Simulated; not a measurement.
# SiO2: properties of a relaxed candidate, part 3 of 3

The task, for SiO2: see whether it has a gap, which orbitals make up the states near it and how charge is shared, tighten the relaxation and compute its phonons.

DFT PBE+D3(BJ), scalar-relativistic, plane waves, PAW. Earlier steps stand in the parts before.

## 6. Force constants and dispersion

input.yaml

```yaml
crystal:
  lattice:
    - [2.7250574725, 0.0, 0.0]
    - [0.0, 3.3702258691, 0.0]
    - [0.0, 0.0, 38.16023776]
  atoms:
    - { symbol: Si, position: [0.5, 0.5, 0.2596796828] }
    - { symbol: Si, position: [0.0, 0.0, 0.3168366413] }
    - { symbol: O, position: [0.0, 0.5, 0.2352730246] }
    - { symbol: O, position: [0.0, 0.5, 0.3014156142] }
    - { symbol: O, position: [0.5, 0.0, 0.2751007099] }
    - { symbol: O, position: [0.5, 0.0, 0.3412432995] }
  periodic: [true, true, false]
basis:
  ecutwfc: 420
kpoints:
  mp_grid: { grid: [8, 8, 1] }
hamiltonian:
  xc: pbe
  dispersion: d3bj
scf:
  occupations: { method: fixed }
output:
  eigenvalues: true
phonons:
  method: dfpt
  eigenvectors: true
  qmesh: [2, 2, 1]
  temperatures: { t_max: 1000, t_step: 100 }
  qpath:
    path:
      - [[0.0, 0.0, 0.0], [0.5, 0.0, 0.0], [0.5, 0.5, 0.0], [0.0, 0.5, 0.0], [0.0, 0.0, 0.0], [0.0, 0.0, 0.5], [0.5, 0.0, 0.5], [0.5, 0.5, 0.5], [0.0, 0.5, 0.5], [0.0, 0.0, 0.5]]
      - [[0.5, 0.0, 0.0], [0.5, 0.0, 0.5]]
      - [[0.0, 0.5, 0.0], [0.0, 0.5, 0.5]]
      - [[0.5, 0.5, 0.0], [0.5, 0.5, 0.5]]
    npoints: 8
```

Run with:

```console
$ dft run input.yaml --threads 1 --pin off --max-ram 2560MiB --backend cpu --events-out ev --progress --plain --runs-dir out
```

The program printed:

```text
Warning: crystal.symmetry: narrowed to the stabiliser of the run's FFT grids — unitary ops 8 → 4. A phonons.method: dfpt run fills in the rows of the dynamical matrix that it does not solve by its symmetry operations, which is exact only for operations that map its FFT grids onto themselves: filled in by any other, the frequencies could depend on the order in which like atoms are typed, or, by more than the grids' own error, on where the crystal sits among the grids' points. Excluded: 4 operations. The run can therefore solve more perturbations, solve them on more k-points, or both, and cost more. For want of the inversions among the excluded, the run solves 3 more atoms at a wavevector off the zone centre, unless another operation that is kept relates them there. What has been solved is averaged at the end over the group as it would stand without this narrowing, so modes that an excluded operation of that group ties stay degenerate at the zone centre, at a listed wavevector and on phonons.qmesh. The frequencies solved at two wavevectors that only an excluded operation relates can part slightly; on phonons.qmesh the dispersion is of the mean of their matrices. The dense grid has 20×24×256 points. For the translation: 4 operations, by (0.5, 0.5, 0.57651632) in fractions of the vectors along which the grid is laid, which is no whole number of grid spacings to 0.0001 of a spacing. Where that is a fraction whose denominator has no prime factor over 5 and divides a length that a grid can have (4096 at the most), another basis.ecutrho_ratio of 4 or more, another basis.ecutwfc, or accuracy: high, or medium where the input is at high, can give a grid that fits it (a half needs an even number of points, a quarter a multiple of four); the run can then solve fewer perturbations, or solve them on fewer k-points, but it stands on another grid, and a grid that fits is not thereby better converged. Where it is not, no grid fits. A small offset from such a fraction is changed by typing the atoms to more digits, or about another origin; another origin leaves a centring's translation as it is, and the part of a screw's or a glide's along its axis or plane. phonons.method: fd is no sure way round: it reduces its displacements by the same operations, its group is not narrowed and it draws no notice of that. dft run --dry-run shows the grid and draws this notice; the count of symmetry operations that it prints for the crystal is that of the run's own SCF. More: phonons.method in the input reference, under Limitations
Warning: RAYON_NUM_THREADS=1 ignored (pool sized by the plan → 1); use --threads N
Engine: dft, x86_64-unknown-linux-gnu
Pseudopotentials: kind: paw
Pseudopotential: Si, paw, valence charge 4, recommended cutoff 420 eV (normal), Si.paw
Pseudopotential: O, paw, valence charge 6, recommended cutoff 420 eV (normal), O.paw
Functional definition: PBE
  parameter kappa = 0.804
  parameter beta = 0.06672455060314922
  exchange = pbe_x(kappa = kappa, mu = beta*pi^2/3)
  correlation = pbe_c(beta = beta)
Crystal: 6 atoms, lattice volume = 350.466 Å³
Basis set: ecut = 420 eV, 6925 PW (Γ), exchange–correlation on 40×48×512 points (8 copies of the dense FFT grid, shifted against one another)
Bands: 22, of which v1, the nominal top of the filled ones, is band 16 counted from 1 (15 counted from 0)
Symmetry: 8 space group operations
k-points: 25 of 64 (irreducible under 4 space group operations)
Non-local potential: Si, projectors of the file, l = 0: 2, l = 1: 2, l = 2: 2
Non-local potential: O, projectors of the file, l = 0: 2, l = 1: 2, l = 2: 1
PAW form: soft (Blöchl's): semilocal exchange-correlation on the pseudo side does not see the compensation charge
PAW one-centre angular grid: Si, 110 points (default); XC on 64 Gauss nodes
PAW one-centre angular grid: O, 110 points (default); XC on 64 Gauss nodes
Initial density: superposition of atomic densities (neutral atoms: chi_scale 0, normalization atom), corrected by the library's trained network
Initial wavefunctions: pseudopotential atomic-orbital guess
Functional: x = pbe(κ = 0.804, μ = 0.2195149727645171), c = pbe(β = 0.06672455060314922)
SCF iter   1: F=—  HF=-3546.868077 eV  |F-HF|=—  |Δ(HF+E_count)|=         —  Δρ=2.11e-3  dr2=2.36e-2  ethr=1.77e-3  ⟨swp⟩=7.8  Hψ=3742  notcnv=0  defer=100
preconditioner: auto → Resta (q_TF=auto, 1.831 Å⁻¹)  ε∞=1.5  [insulator: Δε(μ)=5.792 eV  Ē_g=16.629 eV  n_scr=22 (ndim 8)  ℏωp=11.2 eV  f_vac=0.820  ε∞_Penn≈1.5  vacuum switching on, ρ_ref=2.0e-2 e/Å³]
SCF iter   2: F=—  HF=-3546.866841 eV  |F-HF|=—  |Δ(HF+E_count)|=   1.24e-3  Δρ=1.63e-3  dr2=6.78e-3  ethr=7.38e-5  ⟨swp⟩=4.9  Hψ=1717  notcnv=0  defer=100
SCF iter   3: F=—  HF=-3546.865981 eV  |F-HF|=—  |Δ(HF+E_count)|=   8.60e-4  Δρ=5.04e-4  dr2=6.36e-4  ethr=2.12e-5  ⟨swp⟩=4.2  Hψ=1210  notcnv=0  defer=100
SCF iter   4: F=—  HF=-3546.866524 eV  |F-HF|=—  |Δ(HF+E_count)|=   5.43e-4  Δρ=1.29e-4  dr2=3.44e-5  ethr=1.99e-6  ⟨swp⟩=3.3  Hψ=1071  notcnv=0  defer=100
SCF iter   5: F=—  HF=-3546.866582 eV  |F-HF|=—  |Δ(HF+E_count)|=   5.82e-5  Δρ=2.25e-5  dr2=8.65e-7  ethr=1.07e-7  ⟨swp⟩=3.4  Hψ=1259  notcnv=0  defer=100
SCF iter   6: F=—  HF=-3546.866640 eV  |F-HF|=—  |Δ(HF+E_count)|=   5.82e-5  Δρ=8.93e-6  dr2=1.99e-7  ethr=2.70e-9  ⟨swp⟩=3.4  Hψ=1318  notcnv=0  defer=100
SCF iter   7: F=—  HF=-3546.866640 eV  |F-HF|=—  |Δ(HF+E_count)|=   3.04e-8  Δρ=1.35e-6  dr2=2.32e-9  ethr=6.23e-10  ⟨swp⟩=3.2  Hψ=1150  notcnv=0  defer=100
SCF iter   8: F=—  HF=-3546.866640 eV  |F-HF|=—  |Δ(HF+E_count)|=   5.43e-8  Δρ=1.71e-7  dr2=1.00e-10  ethr=7.24e-12  ⟨swp⟩=3.6  Hψ=1337  notcnv=0  defer=100
SCF iter   9: F=-3546.866640 eV  HF=-3546.866640 eV  |F-HF|=5.96e-11  |Δ(HF+E_count)|=  2.15e-10  Δρ=4.81e-8  dr2=4.84e-12  ethr=1.00e-12  ⟨swp⟩=31.2  Hψ=7275  notcnv=0
SCF 1 converged in 9 iterations: F = -3546.866640 eV  dr2 = 4.84e-12
NSCF: frozen V_eff on 25 k-points
NSCF: frozen V_eff on 25 k-points
DFPT response loops at q = (0, 0, 0) (fractional): preconditioner auto → none (the input reference at scf.mixing.eps_inf says where Resta's filter doesn't serve); β = 0.50; Broyden in place of MSR1
NSCF: frozen V_eff on 50 k-points
DFPT response loops at q = (0, -0.5, 0) (fractional): mixed as the last ones told, above
NSCF: frozen V_eff on 50 k-points
DFPT response loops at q = (-0.5, 0, 0) (fractional): mixed as the last ones told, above
```

Run time: 10 min. Hardware: 1 thread of Intel Xeon Platinum 8375C at 2.90GHz (Ice Lake), shared host.

The run hit its time limit, so its numbers aren't used.

## 7. Linear response at Γ

Edit input.yaml of step 6 so:

```diff
@@ -27,10 +27 @@
   eigenvectors: true
-  qmesh: [2, 2, 1]
-  temperatures: { t_max: 1000, t_step: 100 }
-  qpath:
-    path:
-      - [[0.0, 0.0, 0.0], [0.5, 0.0, 0.0], [0.5, 0.5, 0.0], [0.0, 0.5, 0.0], [0.0, 0.0, 0.0], [0.0, 0.0, 0.5], [0.5, 0.0, 0.5], [0.5, 0.5, 0.5], [0.0, 0.5, 0.5], [0.0, 0.0, 0.5]]
-      - [[0.5, 0.0, 0.0], [0.5, 0.0, 0.5]]
-      - [[0.0, 0.5, 0.0], [0.0, 0.5, 0.5]]
-      - [[0.5, 0.5, 0.0], [0.5, 0.5, 0.5]]
-    npoints: 8
```

Run with:

```console
$ dft run input.yaml --threads 1 --pin off --max-ram 2560MiB --backend cpu --events-out ev --progress --plain --runs-dir out
```

The program printed:

```text
Warning: crystal.symmetry: narrowed to the stabiliser of the run's FFT grids — unitary ops 8 → 4. A phonons.method: dfpt run fills in the rows of the dynamical matrix that it does not solve by its symmetry operations, which is exact only for operations that map its FFT grids onto themselves: filled in by any other, the frequencies could depend on the order in which like atoms are typed, or, by more than the grids' own error, on where the crystal sits among the grids' points. Excluded: 4 operations. The run can therefore solve more perturbations, solve them on more k-points, or both, and cost more. What has been solved is averaged at the end over the group as it would stand without this narrowing, so modes that an excluded operation of that group ties stay degenerate at the zone centre, at a listed wavevector and on phonons.qmesh. The frequencies solved at two wavevectors that only an excluded operation relates can part slightly; on phonons.qmesh the dispersion is of the mean of their matrices. The dense grid has 20×24×256 points. For the translation: 4 operations, by (0.5, 0.5, 0.57651632) in fractions of the vectors along which the grid is laid, which is no whole number of grid spacings to 0.0001 of a spacing. Where that is a fraction whose denominator has no prime factor over 5 and divides a length that a grid can have (4096 at the most), another basis.ecutrho_ratio of 4 or more, another basis.ecutwfc, or accuracy: high, or medium where the input is at high, can give a grid that fits it (a half needs an even number of points, a quarter a multiple of four); the run can then solve fewer perturbations, or solve them on fewer k-points, but it stands on another grid, and a grid that fits is not thereby better converged. Where it is not, no grid fits. A small offset from such a fraction is changed by typing the atoms to more digits, or about another origin; another origin leaves a centring's translation as it is, and the part of a screw's or a glide's along its axis or plane. phonons.method: fd is no sure way round: it reduces its displacements by the same operations, its group is not narrowed and it draws no notice of that. dft run --dry-run shows the grid and draws this notice; the count of symmetry operations that it prints for the crystal is that of the run's own SCF. More: phonons.method in the input reference, under Limitations
Warning: RAYON_NUM_THREADS=1 ignored (pool sized by the plan → 1); use --threads N
Engine: dft, x86_64-unknown-linux-gnu
Pseudopotentials: kind: paw
Pseudopotential: Si, paw, valence charge 4, recommended cutoff 420 eV (normal), Si.paw
Pseudopotential: O, paw, valence charge 6, recommended cutoff 420 eV (normal), O.paw
Functional definition: PBE
  parameter kappa = 0.804
  parameter beta = 0.06672455060314922
  exchange = pbe_x(kappa = kappa, mu = beta*pi^2/3)
  correlation = pbe_c(beta = beta)
Crystal: 6 atoms, lattice volume = 350.466 Å³
Basis set: ecut = 420 eV, 6925 PW (Γ), exchange–correlation on 40×48×512 points (8 copies of the dense FFT grid, shifted against one another)
Bands: 22, of which v1, the nominal top of the filled ones, is band 16 counted from 1 (15 counted from 0)
Symmetry: 8 space group operations
k-points: 25 of 64 (irreducible under 4 space group operations)
Non-local potential: Si, projectors of the file, l = 0: 2, l = 1: 2, l = 2: 2
Non-local potential: O, projectors of the file, l = 0: 2, l = 1: 2, l = 2: 1
PAW form: soft (Blöchl's): semilocal exchange-correlation on the pseudo side does not see the compensation charge
PAW one-centre angular grid: Si, 110 points (default); XC on 64 Gauss nodes
PAW one-centre angular grid: O, 110 points (default); XC on 64 Gauss nodes
Initial density: superposition of atomic densities (neutral atoms: chi_scale 0, normalization atom), corrected by the library's trained network
Initial wavefunctions: pseudopotential atomic-orbital guess
Functional: x = pbe(κ = 0.804, μ = 0.2195149727645171), c = pbe(β = 0.06672455060314922)
SCF iter   1: F=—  HF=-3546.868077 eV  |F-HF|=—  |Δ(HF+E_count)|=         —  Δρ=2.11e-3  dr2=2.36e-2  ethr=1.77e-3  ⟨swp⟩=7.8  Hψ=3742  notcnv=0  defer=100
preconditioner: auto → Resta (q_TF=auto, 1.831 Å⁻¹)  ε∞=1.5  [insulator: Δε(μ)=5.792 eV  Ē_g=16.629 eV  n_scr=22 (ndim 8)  ℏωp=11.2 eV  f_vac=0.820  ε∞_Penn≈1.5  vacuum switching on, ρ_ref=2.0e-2 e/Å³]
SCF iter   2: F=—  HF=-3546.866841 eV  |F-HF|=—  |Δ(HF+E_count)|=   1.24e-3  Δρ=1.63e-3  dr2=6.78e-3  ethr=7.38e-5  ⟨swp⟩=4.9  Hψ=1717  notcnv=0  defer=100
SCF iter   3: F=—  HF=-3546.865981 eV  |F-HF|=—  |Δ(HF+E_count)|=   8.60e-4  Δρ=5.04e-4  dr2=6.36e-4  ethr=2.12e-5  ⟨swp⟩=4.2  Hψ=1210  notcnv=0  defer=100
SCF iter   4: F=—  HF=-3546.866524 eV  |F-HF|=—  |Δ(HF+E_count)|=   5.43e-4  Δρ=1.29e-4  dr2=3.44e-5  ethr=1.99e-6  ⟨swp⟩=3.3  Hψ=1071  notcnv=0  defer=100
SCF iter   5: F=—  HF=-3546.866582 eV  |F-HF|=—  |Δ(HF+E_count)|=   5.82e-5  Δρ=2.25e-5  dr2=8.65e-7  ethr=1.07e-7  ⟨swp⟩=3.4  Hψ=1259  notcnv=0  defer=100
SCF iter   6: F=—  HF=-3546.866640 eV  |F-HF|=—  |Δ(HF+E_count)|=   5.82e-5  Δρ=8.93e-6  dr2=1.99e-7  ethr=2.70e-9  ⟨swp⟩=3.4  Hψ=1318  notcnv=0  defer=100
SCF iter   7: F=—  HF=-3546.866640 eV  |F-HF|=—  |Δ(HF+E_count)|=   3.04e-8  Δρ=1.35e-6  dr2=2.32e-9  ethr=6.23e-10  ⟨swp⟩=3.2  Hψ=1150  notcnv=0  defer=100
SCF iter   8: F=—  HF=-3546.866640 eV  |F-HF|=—  |Δ(HF+E_count)|=   5.43e-8  Δρ=1.73e-7  dr2=1.04e-10  ethr=1.00e-12  ⟨swp⟩=30.3  Hψ=8352  notcnv=0
SCF iter   9: F=-3546.866640 eV  HF=-3546.866640 eV  |F-HF|=3.64e-11  |Δ(HF+E_count)|=  2.29e-10  Δρ=4.15e-8  dr2=3.34e-12  ethr=1.00e-12  ⟨swp⟩=10.8  Hψ=3822  notcnv=0
SCF 1 converged in 9 iterations: F = -3546.866640 eV  dr2 = 3.34e-12
DFPT response loops at Γ: preconditioner auto → none (the input reference at scf.mixing.eps_inf says where Resta's filter doesn't serve); β = 0.50; Broyden in place of MSR1
Step cancelled. What follows is not a result of the run: it is the report of the last solve that finished, which converged after 9 SCF iterations.
Free energy (F): -3546.866640 eV
Harris-Foulkes:  -3546.866640 eV  (|F-HF|=3.64e-11)
Internal energy: -3546.866640 eV  (E = F + TS)
E sigma→0 (E₀):  -3546.866640 eV
Fermi energy:    -9.055684 eV
--- Per-component energies (eV) ---
  E_band       = -516.031042
  E_kinetic    = 806.483856
  E_local      = -80778.586101  (includes V_loc(G=0)·N_el)
  E_nonlocal   = 237.086626
  E_hartree    = 39923.576583
  E_xc         = -410.344818
  E_vxc        = -477.128757  (∫ρ·V_xc dr)
  E_paw        = -1660.406033  (= ΣΔE_a)
  E_vpaw       = -151.049826  (= ΣTr[D̂ρ^β])
  E_aug_tail   = 0.010130  (compensation charges beyond the density's cutoff)
  E_ewald      = 38336.235325
  E_disp       = -0.922208  (pairwise vdW)
  E_smearing   = -0.000000  (= −TS)
  E_closure    = -0.000000  (closes the sum)
  Σ components = -3546.866640   (vs F -3546.866640, Δ=0.00e0)
--- Band table (eV; the first three rows and the last of 25) ---
  k-point 0: bands = ["-30.1998", "-27.5815", "-26.3810", "-25.7831", "-16.7615", "-14.7137", "-13.4566", "-13.2910", "-12.9335", "-12.0656", "-11.1655", "-11.0644", "-9.9430", "-9.8329", "-9.4889", "-9.0557", "-3.1381", "-2.9950", "-1.2120 (-1.2120°)", "-0.2633 (-0.2646°)", "-0.0483", "0.2585"]
  k-point 1: bands = ["-30.0685", "-27.5171", "-26.4003", "-26.0022", "-16.9522", "-14.5279", "-14.3500", "-12.8404", "-12.2952", "-12.0433", "-11.1519", "-11.0617", "-10.4182", "-9.7155", "-9.4056", "-9.2083", "-2.7060", "-2.6513", "-1.0857 (-1.0856°)", "-0.1003 (-0.1011°)", "0.1340", "0.4403"]
  k-point 2: bands = ["-29.6834", "-27.3404", "-26.5952", "-26.4685", "-17.1798", "-15.5634", "-13.6970", "-12.5829", "-11.9896", "-11.7895", "-11.0427", "-10.9883", "-10.7814", "-10.0024", "-9.6210", "-9.1303", "-1.7091", "-1.6772", "-0.7050 (-0.7050°)", "0.2645 (0.2645°)", "0.6621", "0.8534"]
  k-point 24: bands = ["-27.2855", "-27.2855", "-25.9994", "-25.9994", "-18.2833", "-18.2833", "-14.8243", "-14.8243", "-13.5084", "-13.5084", "-11.6706", "-11.6706", "-10.0447", "-10.0447", "-9.3687", "-9.3687", "0.1796", "0.1796", "0.8849", "0.8849", "3.2416", "3.2416"]
  ° read free of the cell's end (the report's vacuum.weakly_bound_levels)
End of that report.
Error: SIGTERM received: cancelled by the caller after 15 completed zone-centre DFPT responses
```

Wall time 3.4 min (1 thread of Intel Xeon Platinum 8375C at 2.90GHz (Ice Lake), shared host).

The run hit its time limit, so its numbers aren't used.

## 8. What came out

This closing draws on all 3 parts.

| quantity | value |
| --- | --- |
| gap | 5.92 eV, direct on the path |
| Bader charges | Si +3.24, O -1.64 to -1.60 e |

In words: It has a gap of 5.92 eV, with the valence top at Γ and the conduction bottom at Γ on the path. Of the projected weight, the top eV of the valence band is O 2p (98 %), and the lowest eV of the conduction band Si 3s (49 %) and O 2p (21 %). Bader charges reach 3.2 e, yet ELF peaks on the O–Si line (0.87): the bond is polar, with a covalent part.
